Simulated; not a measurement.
**ZnSe: P on a Se site**

What does P on a Se site do to the electrons of ZnSe (F-43m host)? The defect is relaxed in a supercell and its densities are compared with the perfect crystal's.

Computed with an electronic-structure code (DFT PBE, scalar-relativistic, plane waves, PAW, unless a step's input says otherwise).

## (1) The system as given

It takes space group F-43m (No. 216, cubic). The conventional cell has a = 5.668 Å, b = 5.668 Å, c = 5.668 Å, α = 90.00°, β = 90.00°, γ = 90.00°. Around Zn (site symmetry -43m) lie 4 Se at 2.45 Å. Se (site symmetry -43m) is surrounded by 4 Zn at 2.45 Å.

Coordinates:

```
Zn Se
1.0
     0.00000    8.50140    8.50140
     8.50140    0.00000    8.50140
     8.50140    8.50140    0.00000
Zn Se
27 27
Direct
  0.00000 0.00000 0.00000
  0.00000 0.00000 0.33333
  0.00000 0.00000 0.66667
  0.00000 0.33333 0.00000
  0.00000 0.33333 0.33333
  0.00000 0.33333 0.66667
  0.00000 0.66667 0.00000
  0.00000 0.66667 0.33333
  0.00000 0.66667 0.66667
  0.33333 0.00000 0.00000
  0.33333 0.00000 0.33333
  0.33333 0.00000 0.66667
  0.33333 0.33333 0.00000
  0.33333 0.33333 0.33333
  0.33333 0.33333 0.66667
  0.33333 0.66667 0.00000
  0.33333 0.66667 0.33333
  0.33333 0.66667 0.66667
  0.66667 0.00000 0.00000
  0.66667 0.00000 0.33333
  0.66667 0.00000 0.66667
  0.66667 0.33333 0.00000
  0.66667 0.33333 0.33333
  0.66667 0.33333 0.66667
  0.66667 0.66667 0.00000
  0.66667 0.66667 0.33333
  0.66667 0.66667 0.66667
  0.08333 0.08333 0.08333
  0.08333 0.08333 0.41667
  0.08333 0.08333 0.75000
  0.08333 0.41667 0.08333
  0.08333 0.41667 0.41667
  0.08333 0.41667 0.75000
  0.08333 0.75000 0.08333
  0.08333 0.75000 0.41667
  0.08333 0.75000 0.75000
  0.41667 0.08333 0.08333
  0.41667 0.08333 0.41667
  0.41667 0.08333 0.75000
  0.41667 0.41667 0.08333
  0.41667 0.41667 0.41667
  0.41667 0.41667 0.75000
  0.41667 0.75000 0.08333
  0.41667 0.75000 0.41667
  0.41667 0.75000 0.75000
  0.75000 0.08333 0.08333
  0.75000 0.08333 0.41667
  0.75000 0.08333 0.75000
  0.75000 0.41667 0.08333
  0.75000 0.41667 0.41667
  0.75000 0.41667 0.75000
  0.75000 0.75000 0.08333
  0.75000 0.75000 0.41667
  0.75000 0.75000 0.75000
```

The runs take a perfect supercell of 54 atoms; the defect goes to fractional position (0.083, 0.083, 0.083).

## (2) The perfect supercell

input.yaml

```yaml
crystal:
  lattice:
    - [0.0, 8.5014, 8.5014]
    - [8.5014, 0.0, 8.5014]
    - [8.5014, 8.5014, 0.0]
  atoms:
    - { symbol: Zn, position: [0.0, 0.0, 0.0] }
    - { symbol: Zn, position: [0.0, 0.0, 0.333333] }
    - { symbol: Zn, position: [0.0, 0.0, 0.666667] }
    - { symbol: Zn, position: [0.0, 0.333333, 0.0] }
    - { symbol: Zn, position: [0.0, 0.333333, 0.333333] }
    - { symbol: Zn, position: [0.0, 0.333333, 0.666667] }
    - { symbol: Zn, position: [0.0, 0.666667, 0.0] }
    - { symbol: Zn, position: [0.0, 0.666667, 0.333333] }
    - { symbol: Zn, position: [0.0, 0.666667, 0.666667] }
    - { symbol: Zn, position: [0.333333, 0.0, 0.0] }
    - { symbol: Zn, position: [0.333333, 0.0, 0.333333] }
    - { symbol: Zn, position: [0.333333, 0.0, 0.666667] }
    - { symbol: Zn, position: [0.333333, 0.333333, 0.0] }
    - { symbol: Zn, position: [0.333333, 0.333333, 0.333333] }
    - { symbol: Zn, position: [0.333333, 0.333333, 0.666667] }
    - { symbol: Zn, position: [0.333333, 0.666667, 0.0] }
    - { symbol: Zn, position: [0.333333, 0.666667, 0.333333] }
    - { symbol: Zn, position: [0.333333, 0.666667, 0.666667] }
    - { symbol: Zn, position: [0.666667, 0.0, 0.0] }
    - { symbol: Zn, position: [0.666667, 0.0, 0.333333] }
    - { symbol: Zn, position: [0.666667, 0.0, 0.666667] }
    - { symbol: Zn, position: [0.666667, 0.333333, 0.0] }
    - { symbol: Zn, position: [0.666667, 0.333333, 0.333333] }
    - { symbol: Zn, position: [0.666667, 0.333333, 0.666667] }
    - { symbol: Zn, position: [0.666667, 0.666667, 0.0] }
    - { symbol: Zn, position: [0.666667, 0.666667, 0.333333] }
    - { symbol: Zn, position: [0.666667, 0.666667, 0.666667] }
    - { symbol: Se, position: [0.083333, 0.083333, 0.083333] }
    - { symbol: Se, position: [0.083333, 0.083333, 0.416667] }
    - { symbol: Se, position: [0.083333, 0.083333, 0.75] }
    - { symbol: Se, position: [0.083333, 0.416667, 0.083333] }
    - { symbol: Se, position: [0.083333, 0.416667, 0.416667] }
    - { symbol: Se, position: [0.083333, 0.416667, 0.75] }
    - { symbol: Se, position: [0.083333, 0.75, 0.083333] }
    - { symbol: Se, position: [0.083333, 0.75, 0.416667] }
    - { symbol: Se, position: [0.083333, 0.75, 0.75] }
    - { symbol: Se, position: [0.416667, 0.083333, 0.083333] }
    - { symbol: Se, position: [0.416667, 0.083333, 0.416667] }
    - { symbol: Se, position: [0.416667, 0.083333, 0.75] }
    - { symbol: Se, position: [0.416667, 0.416667, 0.083333] }
    - { symbol: Se, position: [0.416667, 0.416667, 0.416667] }
    - { symbol: Se, position: [0.416667, 0.416667, 0.75] }
    - { symbol: Se, position: [0.416667, 0.75, 0.083333] }
    - { symbol: Se, position: [0.416667, 0.75, 0.416667] }
    - { symbol: Se, position: [0.416667, 0.75, 0.75] }
    - { symbol: Se, position: [0.75, 0.083333, 0.083333] }
    - { symbol: Se, position: [0.75, 0.083333, 0.416667] }
    - { symbol: Se, position: [0.75, 0.083333, 0.75] }
    - { symbol: Se, position: [0.75, 0.416667, 0.083333] }
    - { symbol: Se, position: [0.75, 0.416667, 0.416667] }
    - { symbol: Se, position: [0.75, 0.416667, 0.75] }
    - { symbol: Se, position: [0.75, 0.75, 0.083333] }
    - { symbol: Se, position: [0.75, 0.75, 0.416667] }
    - { symbol: Se, position: [0.75, 0.75, 0.75] }
basis:
  ecutwfc: 420
  fft_grid_basis: typed
kpoints:
  mp_grid: { grid: [1, 1, 1] }
hamiltonian:
  xc: pbe
  pseudopotentials: { kind: paw }
scf:
  occupations: { method: gaussian, width: 0.05 }
output:
  forces: true
  stress: false
  eigenvalues: true
  bader: false
  write_density: true
  volumetric_format: npy
```

On the command line:

```bash
$ dft run input.yaml --threads 8 --pin off --max-ram 16384MiB --backend cpu --events-out ev --progress --plain --runs-dir out
```

What it wrote, cut to the lines that bear on the results:

```text
Warning: the atoms were moved onto the symmetric positions of the space group found under crystal.symmetry.tolerance 1.0e-5 (fractional; no operation is sought that the atoms, as they stand in a round, miss by more than twice it, and no atom is moved by as much as it), and the run uses [...]
Warning: RAYON_NUM_THREADS=8 ignored (pool sized by the plan → 8); use --threads N
[...]
Pseudopotentials: kind: paw
Pseudopotential: Zn, paw, valence charge 12, recommended cutoff 420 eV (normal), Zn.paw
Pseudopotential: Se, paw, valence charge 16, recommended cutoff 420 eV (normal), Se.paw
Functional definition: PBE
[...]
Crystal: 54 atoms, lattice volume = 1228.857 Å³
Basis set: ecut = 420 eV, 23973 PW (Γ), exchange–correlation on 162×162×162 points (8 copies of the dense FFT grid, shifted against one another)
[...]
k-points: 1
[...]
SCF iter   1: F=—  HF=-237309.712826 eV  |F-HF|=—  |Δ(HF+E_count)|=         —  Δρ=3.43e-3  dr2=2.36e-1  ethr=1.77e-3  ⟨swp⟩=6.0  Hψ=1769  notcnv=0  defer=2
[...]
SCF iter   9: F=-237309.651866 eV  HF=-237309.651866 eV  |F-HF|=8.12e-9  |Δ(HF+E_count)|=   1.10e-6  Δρ=1.41e-6  dr2=1.67e-8  ethr=1.32e-11  ⟨swp⟩=13.0  Hψ=2181  notcnv=0
[...]
SCF converged after 9 iterations
Free energy (F): -237309.651866 eV
[...]
E sigma→0 (E₀):  -237309.651866 eV
Fermi energy:    7.499284 eV
[...]
--- Forces (eV/Å), atoms counted from 1 ---
  atom   1  Zn    -0.00000000     0.00000000     0.00000000
  atom   2  Zn    -0.00000000     0.00000000     0.00000000
  atom   3  Zn    -0.00000000     0.00000000     0.00000000
  atom   4  Zn    -0.00000000     0.00000000     0.00000000
  atom   5  Zn    -0.00000000     0.00000000     0.00000000
  atom   6  Zn    -0.00000000     0.00000000     0.00000000
  atom   7  Zn    -0.00000000     0.00000000     0.00000000
  atom   8  Zn    -0.00000000    -0.00000000     0.00000000
[...]
--- Band table (eV) ---
[...]
```

Run time: 9 s. Hardware: 8 threads of Arm Neoverse V2, shared host; peak memory 1.8 GiB.

## (3) Relaxing the defect cell

Atoms within 3.2 Å of the site are nudged at random by about 0.03 Å, and the nearest get small starting moments, so that symmetry and spin can break.

input.yaml: that of step 2 with these lines changed.

```diff
@@ -6,6 +6,6 @@
   atoms:
-    - { symbol: Zn, position: [0.0, 0.0, 0.0] }
-    - { symbol: Zn, position: [0.0, 0.0, 0.333333] }
+    - { symbol: Zn, position: [-0.0036775184, 0.0053949766, -0.0033228386], spin: 0.5 }
+    - { symbol: Zn, position: [-0.0018949581, 0.0047810187, 0.3346624715], spin: 0.5 }
     - { symbol: Zn, position: [0.0, 0.0, 0.666667] }
-    - { symbol: Zn, position: [0.0, 0.333333, 0.0] }
+    - { symbol: Zn, position: [-0.0014189898, 0.3364101442, -0.0019539182], spin: 0.5 }
     - { symbol: Zn, position: [0.0, 0.333333, 0.333333] }
@@ -15,3 +15,3 @@
     - { symbol: Zn, position: [0.0, 0.666667, 0.666667] }
-    - { symbol: Zn, position: [0.333333, 0.0, 0.0] }
+    - { symbol: Zn, position: [0.3324649919, 0.0005701743, -0.0016207989], spin: 0.5 }
     - { symbol: Zn, position: [0.333333, 0.0, 0.333333] }
@@ -33,3 +33,3 @@
     - { symbol: Zn, position: [0.666667, 0.666667, 0.666667] }
-    - { symbol: Se, position: [0.083333, 0.083333, 0.083333] }
+    - { symbol: P, position: [0.0832675625, 0.0791749895, 0.0842902905], spin: 0.5 }
     - { symbol: Se, position: [0.083333, 0.083333, 0.416667] }
@@ -60,2 +60,4 @@
     - { symbol: Se, position: [0.75, 0.75, 0.75] }
+magnetization:
+  spin_polarized: true
 basis:
@@ -73,5 +75,10 @@
   stress: false
-  eigenvalues: true
+  eigenvalues: false
   bader: false
-  write_density: true
+  write_density: false
   volumetric_format: npy
+  populations: true
+relax:
+  adjacent_minimum: "off"
+  max_steps: 30
+  f_tol: 0.05
```

On the command line:

```bash
$ dft run input.yaml --threads 8 --pin off --max-ram 16384MiB --backend cpu --events-out ev --progress --plain --runs-dir out
```

What it wrote:

```text
settings of this run that can trade accuracy for cost: output.eigenvalues: false. Do not mix this run's numbers with those of runs without the same settings; the input reference describes each key
Warning: RAYON_NUM_THREADS=8 ignored (pool sized by the plan → 8); use --threads N
Engine: dft, aarch64-unknown-linux-gnu
Pseudopotentials: kind: paw
Pseudopotential: Zn, paw, valence charge 12, recommended cutoff 420 eV (normal), Zn.paw
Pseudopotential: P, paw, valence charge 5, recommended cutoff 420 eV (normal), P.paw
Pseudopotential: Se, paw, valence charge 16, recommended cutoff 420 eV (normal), Se.paw
Functional definition: PBE
  parameter kappa = 0.804
  parameter beta = 0.06672455060314922
  exchange = pbe_x(kappa = kappa, mu = beta*pi^2/3)
  correlation = pbe_c(beta = beta)
Crystal: 54 atoms, lattice volume = 1228.857 Å³
Basis set: ecut = 420 eV, 23973 PW (Γ), exchange–correlation on 162×162×162 points (8 copies of the dense FFT grid, shifted against one another)
Bands: 449, of which v1, the nominal top of the filled ones, is band 373 counted from 1 (372 counted from 0)
Symmetry: 1 space group operations
Space group: P1 (ITA 1), of the structure as read, at distance tolerance 1.1e-4 Å
Magnetic group: BNS 1.1 (UNI 1), of the structure as read, at distance tolerance 1.1e-4 Å
k-points: 1
Non-local potential: Zn, projectors of the file, l = 0: 2, l = 1: 2, l = 2: 3, l = 3: 1
Non-local potential: P, projectors of the file, l = 0: 2, l = 1: 2, l = 2: 2
Non-local potential: Se, projectors of the file, l = 0: 2, l = 1: 2, l = 2: 3, l = 3: 1
PAW form: soft (Blöchl's): semilocal exchange-correlation on the pseudo side does not see the compensation charge
PAW one-centre angular grid: Zn, 590 points (default); XC on 64 Gauss nodes
PAW one-centre angular grid: P, 110 points (default); XC on 64 Gauss nodes
PAW one-centre angular grid: Se, 590 points (default); XC on 64 Gauss nodes
Initial density: superposition of atomic densities (chi_scale 0.1, normalization cell, long waves kept (reshape's long-wave potential 0.20 eV rms))
Starting moments: Σ|m| = 2.5 μB on 5 of 54 sites
Initial wavefunctions: pseudopotential atomic-orbital guess
Functional: x = pbe(κ = 0.804, μ = 0.2195149727645171), c = pbe(β = 0.06672455060314922)
SCF iter   1: F=—  HF=-232604.772756 eV  |F-HF|=—  |Δ(HF+E_count)|=         —  Δρ=3.52e-2 (↑2.72e-2 ↓3.52e-2)  dr2=3.62e1  dr2_m=1.93e0  M=0.183 μB ∫|m|=0.309 μB  β_m=0.30  ethr=3.10e-3  ⟨swp⟩=11.0  Hψ=4080  notcnv=0  defer=3
preconditioner: auto → Resta (q_TF=auto, 2.510 Å⁻¹)  ε∞=4.9  [insulator: Δε(μ)=1.146 eV  Ē_g=11.881 eV  σ=0.050 eV  W_gap=0.77  n_scr=330 (ndim 8)  ℏωp=23.3 eV  f_vac=0.053  D(μ)=41.91/eV (n_scr^D=330)  ε∞_Penn≈4.9]
spin=Collinear: Resta preconditioning applied to the charge; magnetization (m = ρ↑ − ρ↓) channel mixes plain (no charge-response kernel on spin).
SCF iter   2: F=—  HF=-232597.652861 eV  |F-HF|=—  |Δ(HF+E_count)|=    7.12e0  Δρ=2.03e-2 (↑1.60e-2 ↓2.03e-2)  dr2=1.29e1  dr2_m=9.48e-1  M=0.334 μB ∫|m|=0.389 μB  β_m=0.30  ethr=3.10e-3  ⟨swp⟩=2.0  Hψ=1484  notcnv=0  defer=134
SCF iter   3: F=—  HF=-232594.320590 eV  |F-HF|=—  |Δ(HF+E_count)|=    3.33e0  Δρ=8.51e-3 (↑8.51e-3 ↓8.22e-3)  dr2=1.31e0  dr2_m=4.39e-1  M=0.884 μB ∫|m|=0.915 μB  β_m=0.30  ethr=1.74e-3  ⟨swp⟩=2.0  Hψ=1486  notcnv=0  defer=134
SCF iter   4: F=—  HF=-232594.094730 eV  |F-HF|=—  |Δ(HF+E_count)|=   2.26e-1  Δρ=6.05e-3 (↑5.88e-3 ↓6.05e-3)  dr2=7.06e-1  dr2_m=2.21e-1  M=0.992 μB ∫|m|=1.025 μB  β_m=0.30  ethr=1.76e-4  ⟨swp⟩=2.0  Hψ=1216  notcnv=0  defer=134
SCF iter   5: F=—  HF=-232594.132168 eV  |F-HF|=—  |Δ(HF+E_count)|=   3.74e-2  Δρ=3.91e-3 (↑3.91e-3 ↓3.10e-3)  dr2=1.17e-1  dr2_m=1.08e-1  M=0.990 μB ∫|m|=1.025 μB  β_m=0.30  ethr=9.47e-5  ⟨swp⟩=2.0  Hψ=1216  notcnv=0  defer=134
SCF iter   6: F=—  HF=-232594.131529 eV  |F-HF|=—  |Δ(HF+E_count)|=   6.38e-4  Δρ=2.50e-3 (↑2.50e-3 ↓2.20e-3)  dr2=3.62e-2  dr2_m=5.58e-2  M=0.995 μB ∫|m|=1.037 μB  β_m=0.30  ethr=1.57e-5  ⟨swp⟩=2.0  Hψ=1252  notcnv=0  defer=134
[... 129 lines left out ...]
    - { symbol: P, position: [0.08314572028148846, 0.08328798341891318, 0.08350874813714364] }
    - { symbol: Se, position: [0.08259640248333287, 0.08284128222940272, 0.41655076139087616] }
    - { symbol: Se, position: [0.08251371245495417, 0.08281834775627026, 0.7513649763747291] }
    - { symbol: Se, position: [0.08270257132861714, 0.41636941619780515, 0.08275713794196302] }
    - { symbol: Se, position: [0.08299516383807021, 0.41720828089768297, 0.41648440801395664] }
    - { symbol: Se, position: [0.08270922064709754, 0.4163832991020111, 0.7513233675143813] }
    - { symbol: Se, position: [0.08258540959383243, 0.751942448744602, 0.08250865174882183] }
    - { symbol: Se, position: [0.08263634905983325, 0.7518668174949925, 0.4161943277798081] }
    - { symbol: Se, position: [0.08337576613186526, 0.7497762226245602, 0.7500254880990544] }
    - { symbol: Se, position: [0.41637206160381235, 0.08274608261867147, 0.08271549449743912] }
    - { symbol: Se, position: [0.41642078111022207, 0.08363827018846959, 0.41654530120485617] }
    - { symbol: Se, position: [0.41634066181436324, 0.08280435468066674, 0.7512295787878779] }
    - { symbol: Se, position: [0.4163645622848372, 0.4171538118451491, 0.08311317354457515] }
    - { symbol: Se, position: [0.4164064889371763, 0.41716237604380096, 0.4165151261401397] }
    - { symbol: Se, position: [0.4163815098012661, 0.41634710277699394, 0.7502351254093937] }
    - { symbol: Se, position: [0.4164032188656097, 0.7518740133727422, 0.08243649419370058] }
    - { symbol: Se, position: [0.41634167479314826, 0.750457688176684, 0.4163199208371472] }
    - { symbol: Se, position: [0.41632222849764267, 0.7504680266240207, 0.7500792356914009] }
    - { symbol: Se, position: [0.7509958229803417, 0.08303747213567508, 0.08272999791955832] }
    - { symbol: Se, position: [0.7510224900157993, 0.08301820279908007, 0.4164411950996209] }
    - { symbol: Se, position: [0.749921232897918, 0.08313153487314029, 0.7500615993007482] }
    - { symbol: Se, position: [0.7514630670625497, 0.4164891411592213, 0.08260662332998114] }
    - { symbol: Se, position: [0.7501344344754048, 0.4164376153781222, 0.41641178954430424] }
    - { symbol: Se, position: [0.7501334921819459, 0.41644470076831175, 0.7502069169281219] }
    - { symbol: Se, position: [0.7500866903789023, 0.7499113982036418, 0.08332014063293025] }
    - { symbol: Se, position: [0.7500922733304869, 0.7505400648861862, 0.41628359989236585] }
    - { symbol: Se, position: [0.7500710478584632, 0.7499262621914183, 0.7498805912623973] }
--- Löwdin populations: 54 sites ---
  site symbol       q [e]    m [muB]
     0     Zn     10.7532     0.0011
     1     Zn     10.7529     0.0011
     2     Zn     10.7376     0.0003
     3     Zn     10.7534     0.0012
     4     Zn     10.7391     0.0002
     5     Zn     10.7391     0.0002
     6     Zn     10.7376     0.0003
     7     Zn     10.7390     0.0002
     8     Zn     10.7376     0.0003
     9     Zn     10.7532     0.0011
    10     Zn     10.7389     0.0002
    11     Zn     10.7389     0.0002
    12     Zn     10.7391     0.0002
    13     Zn     10.7386     0.0001
    14     Zn     10.7391     0.0002
    15     Zn     10.7390     0.0002
    16     Zn     10.7389     0.0002
    17     Zn     10.7387     0.0001
    18     Zn     10.7375     0.0003
    19     Zn     10.7389     0.0002
    20     Zn     10.7375     0.0003
    21     Zn     10.7391     0.0002
    22     Zn     10.7391     0.0002
    23     Zn     10.7388     0.0001
    24     Zn     10.7376     0.0003
    25     Zn     10.7387     0.0001
    26     Zn     10.7388     0.0001
    27      P      6.3718     0.0526
    28     Se     17.0561     0.0109
    29     Se     17.0561     0.0109
    30     Se     17.0557     0.0114
    31     Se     17.0592     0.0065
    32     Se     17.0557     0.0114
    33     Se     17.0555     0.0114
    34     Se     17.0555     0.0114
    35     Se     17.0623     0.0055
    36     Se     17.0562     0.0107
    37     Se     17.0595     0.0063
    38     Se     17.0563     0.0107
    39     Se     17.0592     0.0065
    40     Se     17.0592     0.0065
    41     Se     17.0670     0.0035
    42     Se     17.0556     0.0113
    43     Se     17.0670     0.0035
    44     Se     17.0670     0.0035
    45     Se     17.0563     0.0107
    46     Se     17.0563     0.0106
    47     Se     17.0625     0.0054
    48     Se     17.0558     0.0112
    49     Se     17.0670     0.0035
    50     Se     17.0670     0.0035
    51     Se     17.0623     0.0055
    52     Se     17.0669     0.0035
    53     Se     17.0623     0.0055
  spilling = 0.006804 (of n_electrons = 745.000000)
settings of this run that can trade accuracy for cost: output.eigenvalues: false. Do not mix this run's numbers with those of runs without the same settings; the input reference describes each key
```

It took 1.8 min on 8 threads of Arm Neoverse V2, shared host; peak memory 3.1 GiB.

```csv
step,energy from step 1 (eV),largest force component (eV/Å)
1,0.000,0.801
2,-0.298,0.380
3,-0.368,0.154
4,-0.381,0.017
5,-0.381,0.018
```

(Part 1 of 2 ends here.)
